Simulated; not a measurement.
**TlPd3 (P4/mmm): frozen displacement of one atom**

A script is to give a frozen displacement of one atom; the system is TlPd3 (P4/mmm).

Program: an electronic-structure code through its Python package. Level of theory: DFT PBEsol, plane waves, PAW. These are calculated values, not measurements.

## Step 1: The system

Symmetry: P4/mmm, No. 123, tetragonal system. The conventional cell has a = 4.048 Å, b = 4.048 Å, c = 4.065 Å, α = 90.00°, β = 90.00°, γ = 90.00°. Tl (site symmetry 4/mmm) has 12 Pd at 2.86 to 2.87 Å in its first shell of neighbours. Pd (site symmetry 4/mmm) is surrounded by 4 Tl at 2.86 Å and 8 Pd at 2.87 Å. Around Pd (site symmetry mmm) lie 8 Pd at 2.86 to 2.87 Å and 4 Tl at 2.87 Å.

No structure file is read: the coordinates are typed or built in the script.

## Step 2: Script

Input file push_tlpd3.py:

```python
import warnings

import dft as az
from ase import Atoms
import numpy as np

params = {
    'xc': 'pbesol',
    'smearing': 'fermi_dirac',
    'cutoff': 420,
}

warnings.simplefilter('ignore', az.DeckWarning)

atoms = Atoms(
    ['Tl', 'Pd', 'Pd', 'Pd'],
    scaled_positions=[
        (0.0, 0.0, 0.0),
        (0.5, 0.5, 0.0),
        (0.5, 0.0, 0.5),
        (0.0, 0.5, 0.5),
    ],
    cell=[
        (4.04772, 0.0, 0.0),
        (0.0, 4.04772, 0.0),
        (0.0, 0.0, 4.0654),
    ],
    pbc=True,
)
xtal = az.Crystal.from_ase(atoms)

inverse = np.linalg.inv(np.array(xtal.lattice.vectors))
home = np.array(xtal.sites[2].position)
values = np.linspace(-0.1, 0.1, 5)
energies, pulls = [], []
for shift in values:
    moved = xtal.move(2, to=home + shift * inverse[2])
    calc = (
        moved.calculation()
        .functional(params['xc'])
        .kpoints(6)
        .occupations(params['smearing'])
        .basis(params['cutoff'])
        .forces()
    )
    rep = calc.run(threads=1).report
    energies.append(rep['free_energy_ev'])
    pulls.append(rep['forces_ev_ang'][2][2])

print('shift (A)   dE (eV)   force along z (eV/A)')
for shift, e, f in zip(values, energies, pulls):
    print(f'{shift:8.3f} {e - energies[2]:10.5f} {f:12.4f}')
print(f'stiffness from energies {2 * np.polyfit(values, energies, 2)[0]:.3f}, from forces {-np.polyfit(values, pulls, 1)[0]:.3f} eV/A^2')
```

## Step 3: The input behind the calls

The engine receives this input (first run):

```yaml
crystal:
  lattice:
    - [4.04772, 0.0, 0.0]
    - [0.0, 4.04772, 0.0]
    - [0.0, 0.0, 4.0654]
  atoms:
    - { symbol: Tl, position: [0.0, 0.0, 0.0] }
    - { symbol: Pd, position: [0.5, 0.5, 0.0] }
    - { symbol: Pd, position: [0.5, 0.0, 0.4754021744477788] }
    - { symbol: Pd, position: [0.0, 0.5, 0.5] }
basis:
  ecutwfc: 420.0
kpoints:
  mp_grid:
    grid: [6, 6, 6]
hamiltonian:
  xc: pbesol
scf:
  occupations:
    method: fermi_dirac
output:
  forces: true
```

## Step 4: Launch

Command:

```console
$ python push_tlpd3.py
```

Log:

```text
shift (A)   dE (eV)   force along z (eV/A)
  -0.100    0.03041       0.6107
  -0.050    0.00758       0.3035
   0.000    0.00000       0.0000
   0.050    0.00758      -0.3035
   0.100    0.03041      -0.6107
stiffness from energies 6.085, from forces 6.100 eV/A^2
```

Wall time 24 s (1 thread of Intel Xeon 6975P-C (Granite Rapids), shared host); peak memory 0.48 GiB.

## Step 5: Inputs of later runs

The engine's inputs for some of the other runs:

Run 2, against run 1:

```diff
@@ -9 +9 @@
-    - { symbol: Pd, position: [0.5, 0.0, 0.4754021744477788] }
+    - { symbol: Pd, position: [0.5, 0.0, 0.4877010872238894] }
```

Run 3, against run 1:

```diff
@@ -9 +9 @@
-    - { symbol: Pd, position: [0.5, 0.0, 0.4754021744477788] }
+    - { symbol: Pd, position: [0.5, 0.0, 0.5] }
```

Run 4, against run 1:

```diff
@@ -9 +9 @@
-    - { symbol: Pd, position: [0.5, 0.0, 0.4754021744477788] }
+    - { symbol: Pd, position: [0.5, 0.0, 0.5122989127761106] }
```

## Step 6: Run by run

From the records of these 5 runs:

```
run  shift of atom 3 from run 1 (Å)  energy from run 3 (meV/atom)  SCF cycles  CPU time (s)
  1                           0.000                          7.60           7             6
  2                           0.050                          1.90           7           5.1
  3                           0.100                          0.00           7           1.9
  4                           0.150                          1.90           7           5.1
  5                           0.200                          7.60           7           5.3
```

Energies are free energies F = E - TS of the smeared occupations. 

## Step 7: Summary of results

```
                                    quantity          value
                               runs compared              5
                             range of energy  7.60 meV/atom
lowest point, shift of atom 3 from run 1 (Å)          0.100
```

**Reading.** The curvature of the energy gives 6.085 eV/Å² and the slope of the force 6.100 eV/Å², a positive curvature. The run is spin-unpolarised. For a metal this k-point mesh is coarse: on a finer one energies can move by several to tens of meV an atom and pressures by half a GPa or more, differences at one mesh by less. Within a few hundredths of an angstrom the cell has the higher group Pm-3m; the lower one is a small distortion. In a metal a curvature from energy changes of a few meV or less hangs on mesh and smearing, in size and even in sign. Spin-orbit coupling, which matters for elements this heavy, is left out. This cell is a computed structure, which may not be the phase found in nature. All periodic images of the atom move with it, so the curvature is one diagonal element of the zone-centre force constants and no normal mode; a positive value doesn't exclude soft modes in which several atoms move.
